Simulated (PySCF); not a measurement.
# C₃H₆Si (triplet): a look at the electrons, part 3 of 3

Aim: take C₃H₆Si (triplet) and analyse its density (charges, bond critical points, surface potential), see where an electron leaves and enters and measure its response to a uniform field.

PySCF 2.14.0; Gaussian basis, gas phase. The steps go on from the part before.

### Step 5. Response to an electric field (M06-2X/def2-svpd)

Input file input.py:

```python
import numpy as np
from pyscf import gto, scf, dft
from pyscf.scf import atom_ks, atom_hf
from scipy.linalg import block_diag

def solve(mol, dm0=None, hcore=None):
    mf = (dft.UKS if mol.spin else dft.RKS)(mol, xc='m062x')
    mf.grids.level = 3
    mf = mf.density_fit(auxbasis='def2-universal-jkfit')
    mf.conv_tol, mf.max_cycle = 1e-8, 80
    if hcore is not None:
        mf.get_hcore = lambda *args: hcore
    mf.kernel(dm0)
    if not mf.converged:
        mf = mf.newton().run(mf.mo_coeff, mf.mo_occ, max_cycle=30)
    assert mf.converged, 'SCF not converged'
    return mf

mol = gto.M(atom='''
C      2.18160    -0.57826     0.00027
C      1.40512     0.55501     0.00015
C      0.05503     0.59657    -0.00236
Si    -1.61090    -0.13735    -0.00013
H      1.72777    -1.55303    -0.00331
H      3.25499    -0.52010     0.00390
H      1.92946     1.51127     0.00210
H     -1.59441    -1.60976    -0.00085
H     -2.30486     0.32613     1.20972
H     -2.31089     0.32845    -1.19822
''', basis='def2-svpd', charge=0, spin=2, verbose=4)
field = np.array([-0.002, -0.0, -0.0])  # atomic units
mol.set_common_orig(mol.atom_charges() @ mol.atom_coords() / mol.atom_charges().sum())
mf = solve(mol)
out = dict(dm0=mf.make_rdm1(), d0=mf.dip_moment(unit='AU'), e0=mf.e_tot)
for name, sign in (('p', 1), ('m', -1)):
    h = mf.get_hcore() + sign * np.einsum('x,xij->ij', field, mol.intor('int1e_r'))
    mi = solve(mol, mf.make_rdm1(), h)
    out.update({'dm' + name: mi.make_rdm1(), 'd' + name: mi.dip_moment(unit='AU'), 'e' + name: mi.e_tot})
# spherically averaged free atoms, for the promolecule
atm = atom_ks.get_atm_nrks(mol, xc='m062x')
pro = block_diag(*[(atm[a[0]][2] * atm[a[0]][3]) @ atm[a[0]][2].T for a in mol._atom])
np.savez('result.npz', pro=pro, **out)
```

Launch:

```sh
> OMP_NUM_THREADS=1 python input.py
```

The program printed:

```text
[ENV] PYSCF_TMPDIR <dir>
[ENV] PYSCF_MAX_MEMORY 1375
[INPUT] verbose = 4
[INPUT] num. atoms = 10
[INPUT] num. electrons = 38
[INPUT] charge = 0
[INPUT] spin (= nelec alpha-beta = 2S) = 2
[INPUT] symmetry False subgroup None
[INPUT] Mole.unit = angstrom
[INPUT] Symbol           X                Y                Z      unit          X                Y                Z       unit  Magmom
[INPUT]  1 C      2.181600000000  -0.578260000000   0.000270000000 AA    4.122626513351  -1.092753028791   0.000510226054 Bohr   0.0
[INPUT]  2 C      1.405120000000   0.555010000000   0.000150000000 AA    2.655291972149   1.048816896395   0.000283458919 Bohr   0.0
[INPUT]  3 C      0.055030000000   0.596570000000  -0.002360000000 AA    0.103991628635   1.127353914132  -0.004459753654 Bohr   0.0
[INPUT]  4 Si    -1.610900000000  -0.137350000000  -0.000130000000 AA   -3.044159814062  -0.259553883209  -0.000245664396 Bohr   0.0
[INPUT]  5 H      1.727770000000  -1.553030000000  -0.003310000000 AA    3.265012106240  -2.934801363233  -0.006254993472 Bohr   0.0
[INPUT]  6 H      3.254990000000  -0.520100000000   0.003900000000 AA    6.151039638198  -0.982846557386   0.007369931886 Bohr   0.0
[INPUT]  7 H      1.929460000000   1.511270000000   0.002100000000 AA    3.646150968303   2.855886400271   0.003968424862 Bohr   0.0
[INPUT]  8 H     -1.594410000000  -1.609760000000  -0.000850000000 AA   -3.012998230268  -3.042005526280  -0.001606267206 Bohr   0.0
[INPUT]  9 H     -2.304860000000   0.326130000000   1.209720000000 AA   -4.355554155465   0.616296381004   2.286039487409 Bohr   0.0
[INPUT] 10 H     -2.310890000000   0.328450000000  -1.198220000000 AA   -4.366949203996   0.620680545613  -2.264307636976 Bohr   0.0

nuclear repulsion = 134.285243898748
number of shells = 58
number of NR pGTOs = 192
number of NR cGTOs = 132
basis = def2-svpd
ecp = {}

******** <class 'pyscf.df.df_jk.DFUKS'> ********
method = DFUKS
initial guess = minao
damping factor = 0
level_shift factor = 0
DIIS = <class 'pyscf.scf.diis.CDIIS'>
diis_start_cycle = 1
diis_space = 8
diis_damp = 0
SCF conv_tol = 1e-08
SCF conv_tol_grad = None
SCF max_cycles = 80
direct_scf = False
number electrons alpha = 20  beta = 18
XC library pyscf.dft.libxc version 7.0.0
    S. Lehtola, C. Steigemann, M. J.T. Oliveira, and M. A.L. Marques.,  SoftwareX 7, 1–5 (2018)
XC functionals = m062x
    Y. Zhao and D. G. Truhlar.,  Theor. Chem. Acc. 120, 215 (2008)
    Y. Zhao and D. G. Truhlar.,  Theor. Chem. Acc. 120, 215 (2008)
radial grids:
    Treutler-Ahlrichs [JCP 102, 346 (1995); DOI:10.1063/1.469408] (M4) radial grids

becke partition: Becke, JCP 88, 2547 (1988); DOI:10.1063/1.454033
pruning grids: <function nwchem_prune at 0xec2c3019b600>
grids dens level: 3
symmetrized grids: False
atomic radii adjust function: <function treutler_atomic_radii_adjust at 0xec2c301d0540>
small_rho_cutoff = 0
Set gradient conv threshold to 0.0001
tot grids = 120384
******** <class 'pyscf.df.df.DF'> ********
auxbasis = def2-universal-jkfit
init E= -407.315905801635
[... the frontier-level lines of each cycle are left out ...]


cycle= 1 E= -406.998395800169  delta_E= 0.318  |g|= 0.142  |ddm|= 2.98
cycle= 2 E= -407.018327678937  delta_E= -0.0199  |g|= 0.0677  |ddm|= 0.591
cycle= 3 E= -407.022023474618  delta_E= -0.0037  |g|= 0.0394  |ddm|= 0.171
cycle= 4 E= -407.023490992005  delta_E= -0.00147  |g|= 0.0138  |ddm|= 0.122
cycle= 5 E= -407.023719240667  delta_E= -0.000228  |g|= 0.00695  |ddm|= 0.0379
cycle= 6 E= -407.023785184064  delta_E= -6.59e-05  |g|= 0.00239  |ddm|= 0.0258
cycle= 7 E= -407.023792338915  delta_E= -7.15e-06  |g|= 0.00101  |ddm|= 0.00794
cycle= 8 E= -407.023793377729  delta_E= -1.04e-06  |g|= 0.000326  |ddm|= 0.00315
cycle= 9 E= -407.023793530068  delta_E= -1.52e-07  |g|= 9.04e-05  |ddm|= 0.00123
cycle= 10 E= -407.023793547143  delta_E= -1.71e-08  |g|= 3.54e-05  |ddm|= 0.000461
cycle= 11 E= -407.023793550293  delta_E= -3.15e-09  |g|= 1.81e-05  |ddm|= 0.000154
Extra cycle  E= -407.023793551295  delta_E= -1e-09  |g|= 1.18e-05  |ddm|= 6.67e-05
converged SCF energy = -407.023793551295  <S^2> = 2.0431237  2S+1 = 3.0286127
Dipole moment(X, Y, Z, A.U.):  0.25655, -0.11326, -0.00292

******** <class 'pyscf.df.df_jk.DFUKS'> ********
method = DFUKS
initial guess = minao
damping factor = 0
level_shift factor = 0
DIIS = <class 'pyscf.scf.diis.CDIIS'>
diis_start_cycle = 1
diis_space = 8
diis_damp = 0
SCF conv_tol = 1e-08
SCF conv_tol_grad = None
SCF max_cycles = 80
direct_scf = False
number electrons alpha = 20  beta = 18
XC library pyscf.dft.libxc version 7.0.0
    S. Lehtola, C. Steigemann, M. J.T. Oliveira, and M. A.L. Marques.,  SoftwareX 7, 1–5 (2018)
XC functionals = m062x
    Y. Zhao and D. G. Truhlar.,  Theor. Chem. Acc. 120, 215 (2008)
    Y. Zhao and D. G. Truhlar.,  Theor. Chem. Acc. 120, 215 (2008)
radial grids:
    Treutler-Ahlrichs [JCP 102, 346 (1995); DOI:10.1063/1.469408] (M4) radial grids

becke partition: Becke, JCP 88, 2547 (1988); DOI:10.1063/1.454033
pruning grids: <function nwchem_prune at 0xec2c3019b600>
grids dens level: 3
symmetrized grids: False
atomic radii adjust function: <function treutler_atomic_radii_adjust at 0xec2c301d0540>
small_rho_cutoff = 0
Overwritten attributes  get_hcore  of <class 'pyscf.df.df_jk.DFUKS'>
Set gradient conv threshold to 0.0001
tot grids = 120384
******** <class 'pyscf.df.df.DF'> ********
auxbasis = def2-universal-jkfit
init E= -407.023280442566
...
grids dens level: 3
symmetrized grids: False
atomic radii adjust function: <function treutler_atomic_radii_adjust at 0xec2c301d0540>
small_rho_cutoff = 0
Set gradient conv threshold to 0.0001
tot grids = 120384
******** <class 'pyscf.df.df.DF'> ********
auxbasis = def2-universal-jkfit
init E= -407.024306660025
cycle= 1 E= -407.024472538057  delta_E= -0.000166  |g|= 0.00505  |ddm|= 0.0446
cycle= 2 E= -407.024477836149  delta_E= -5.3e-06  |g|= 0.00482  |ddm|= 0.0235
cycle= 3 E= -407.024491693693  delta_E= -1.39e-05  |g|= 0.000853  |ddm|= 0.0088
cycle= 4 E= -407.024492359905  delta_E= -6.66e-07  |g|= 0.000299  |ddm|= 0.00277
cycle= 5 E= -407.024492517702  delta_E= -1.58e-07  |g|= 0.00017  |ddm|= 0.00124
cycle= 6 E= -407.024492567606  delta_E= -4.99e-08  |g|= 7.55e-05  |ddm|= 0.000618
cycle= 7 E= -407.024492590006  delta_E= -2.24e-08  |g|= 3.86e-05  |ddm|= 0.000391
cycle= 8 E= -407.024492596313  delta_E= -6.31e-09  |g|= 1.72e-05  |ddm|= 0.000215
Extra cycle  E= -407.024492596979  delta_E= -6.66e-10  |g|= 1.28e-05  |ddm|= 5.31e-05
converged SCF energy = -407.024492596979  <S^2> = 2.0432199  2S+1 = 3.0286762
Dipole moment(X, Y, Z, A.U.):  0.44261, -0.12366, -0.00298
Spherically averaged atomic KS for {'H', 'Si', 'C'}

******** <class 'pyscf.scf.atom_ks.AtomSphAverageRKS'> ********
method = AtomSphAverageRKS
initial guess = vsap
damping factor = 0
level_shift factor = 0
diis_start_cycle = 1
diis_space = 12
SCF conv_tol = 1e-09
SCF conv_tol_grad = None
SCF max_cycles = 50
direct_scf = True
direct_scf_tol = 1e-13
XC library pyscf.dft.libxc version 7.0.0
    S. Lehtola, C. Steigemann, M. J.T. Oliveira, and M. A.L. Marques.,  SoftwareX 7, 1–5 (2018)
XC functionals = m062x
    Y. Zhao and D. G. Truhlar.,  Theor. Chem. Acc. 120, 215 (2008)
    Y. Zhao and D. G. Truhlar.,  Theor. Chem. Acc. 120, 215 (2008)
radial grids:
    Treutler-Ahlrichs [JCP 102, 346 (1995); DOI:10.1063/1.469408] (M4) radial grids

becke partition: Becke, JCP 88, 2547 (1988); DOI:10.1063/1.454033
pruning grids: <function nwchem_prune at 0xec2c3019b600>
grids dens level: 3
symmetrized grids: False
atomic radii adjust function: <function treutler_atomic_radii_adjust at 0xec2c301d0540>
User specified grid scheme (100, 434)
small_rho_cutoff = 0
Set gradient conv threshold to 3.16228e-05
tot grids = 24752
init E= 96.6922504916234
cycle= 1 E= 96.6747192714881  delta_E= -0.0175  |g|=    0  |ddm|= 0.465
cycle= 2 E= 96.6710574958622  delta_E= -0.00366  |g|=    0  |ddm|= 0.238
cycle= 3 E= 96.6699597152002  delta_E= -0.0011  |g|=    0  |ddm|= 0.12
cycle= 4 E= 96.6697384619621  delta_E= -0.000221  |g|=    0  |ddm|= 0.0584
cycle= 5 E= 96.6696651366719  delta_E= -7.33e-05  |g|=    0  |ddm|= 0.0295
cycle= 6 E= 96.6696532797757  delta_E= -1.19e-05  |g|=    0  |ddm|= 0.0136
cycle= 7 E= 96.6696493222742  delta_E= -3.96e-06  |g|=    0  |ddm|= 0.00682
cycle= 8 E= 96.6696486910994  delta_E= -6.31e-07  |g|=    0  |ddm|= 0.00314
cycle= 9 E= 96.6696484801819  delta_E= -2.11e-07  |g|=    0  |ddm|= 0.00157
cycle= 10 E= 96.6696484466179  delta_E= -3.36e-08  |g|=    0  |ddm|= 0.000725
cycle= 11 E= 96.6696484353991  delta_E= -1.12e-08  |g|=    0  |ddm|= 0.000363
cycle= 12 E= 96.6696484336147  delta_E= -1.78e-09  |g|=    0  |ddm|= 0.000167
cycle= 13 E= 96.6696484329017  delta_E= -7.13e-10  |g|=    0  |ddm|= 4.96e-05
Extra cycle  E= 96.6696484328895  delta_E= -1.22e-11  |g|=    0  |ddm|= 1.38e-05
Atomic HF for atom  C  converged. SCF energy = 96.6696484328895

******** <class 'pyscf.scf.atom_ks.AtomSphAverageRKS'> ********
method = AtomSphAverageRKS
initial guess = vsap
damping factor = 0
level_shift factor = 0
diis_start_cycle = 1
diis_space = 12
SCF conv_tol = 1e-09
SCF conv_tol_grad = None
SCF max_cycles = 50
direct_scf = True
direct_scf_tol = 1e-13
XC library pyscf.dft.libxc version 7.0.0
    S. Lehtola, C. Steigemann, M. J.T. Oliveira, and M. A.L. Marques.,  SoftwareX 7, 1–5 (2018)
XC functionals = m062x
    Y. Zhao and D. G. Truhlar.,  Theor. Chem. Acc. 120, 215 (2008)
    Y. Zhao and D. G. Truhlar.,  Theor. Chem. Acc. 120, 215 (2008)
radial grids:
    Treutler-Ahlrichs [JCP 102, 346 (1995); DOI:10.1063/1.469408] (M4) radial grids

becke partition: Becke, JCP 88, 2547 (1988); DOI:10.1063/1.454033
pruning grids: <function nwchem_prune at 0xec2c3019b600>
grids dens level: 3
symmetrized grids: False
atomic radii adjust function: <function treutler_atomic_radii_adjust at 0xec2c301d0540>
User specified grid scheme (100, 434)
small_rho_cutoff = 0
Set gradient conv threshold to 3.16228e-05
tot grids = 24008
init E= -154.855439767033
cycle= 1 E= -154.858691273017  delta_E= -0.00325  |g|=    0  |ddm|= 0.345
cycle= 2 E= -154.858722250635  delta_E= -3.1e-05  |g|=    0  |ddm|= 0.0519
cycle= 3 E= -154.858722758608  delta_E= -5.08e-07  |g|=    0  |ddm|= 0.00633
cycle= 4 E= -154.858722771472  delta_E= -1.29e-08  |g|=    0  |ddm|= 0.00108
cycle= 5 E= -154.858722771881  delta_E= -4.09e-10  |g|=    0  |ddm|= 0.000136
Extra cycle  E= -154.858722771897  delta_E= -1.59e-11  |g|=    0  |ddm|= 3.2e-05
Atomic HF for atom  Si  converged. SCF energy = -154.858722771897

******** <class 'pyscf.scf.atom_ks.AtomSphAverageRKS'> ********
method = AtomSphAverageRKS
initial guess = vsap
damping factor = 0
level_shift factor = 0
diis_start_cycle = 1
diis_space = 12
SCF conv_tol = 1e-09
SCF conv_tol_grad = None
SCF max_cycles = 50
direct_scf = True
direct_scf_tol = 1e-13
XC library pyscf.dft.libxc version 7.0.0
    S. Lehtola, C. Steigemann, M. J.T. Oliveira, and M. A.L. Marques.,  SoftwareX 7, 1–5 (2018)
XC functionals = m062x
    Y. Zhao and D. G. Truhlar.,  Theor. Chem. Acc. 120, 215 (2008)
    Y. Zhao and D. G. Truhlar.,  Theor. Chem. Acc. 120, 215 (2008)
radial grids:
    Treutler-Ahlrichs [JCP 102, 346 (1995); DOI:10.1063/1.469408] (M4) radial grids

becke partition: Becke, JCP 88, 2547 (1988); DOI:10.1063/1.454033
pruning grids: <function nwchem_prune at 0xec2c3019b600>
grids dens level: 3
symmetrized grids: False
atomic radii adjust function: <function treutler_atomic_radii_adjust at 0xec2c301d0540>
User specified grid scheme (100, 434)
small_rho_cutoff = 0
Set gradient conv threshold to 3.16228e-05
tot grids = 26240
init E= 133.877468119298
cycle= 1 E= 133.871731753972  delta_E= -0.00574  |g|=    0  |ddm|= 0.192
cycle= 2 E= 133.87164273839  delta_E= -8.9e-05  |g|=    0  |ddm|= 0.0225
cycle= 3 E= 133.871642229027  delta_E= -5.09e-07  |g|=    0  |ddm|= 0.00171
cycle= 4 E= 133.871642225723  delta_E= -3.3e-09  |g|=    0  |ddm|= 0.000138
cycle= 5 E= 133.871642225706  delta_E= -1.69e-11  |g|=    0  |ddm|= 5.53e-06
Extra cycle  E= 133.871642225701  delta_E= -4.46e-12  |g|=    0  |ddm|= 5.07e-06
Atomic HF for atom  H  converged. SCF energy = 133.871642225701
```

Run time: 2.5 min. Hardware: 1 thread of Arm Neoverse V2, shared host; peak memory 0.67 GiB.

### Step 6. Analysis of result.npz

Change of the density in a field of 0.10 V/Å.

The induced dipole is 0.47 D (along the field); α along this axis, from the fields in both directions, is 93 bohr³ (13.8 Å³).

### Step 7. Outcome

The summary covers parts 1 to 3.

| quantity | value |
| --- | --- |
| dipole moment (BP86/6-311g**) | 0.74 D |
| HOMO, LUMO (BP86/6-311g**) | -5.00, -3.37 eV |
| polarisability along the field (M06-2X/def2-svpd) | 93.0 bohr³ |

**Reading.** At BP86/6-311g**: The highest Hirshfeld charge is on Si4 (+0.29 e), the lowest on C3 (−0.09 e). All values hold at the given geometry, in the gas phase.
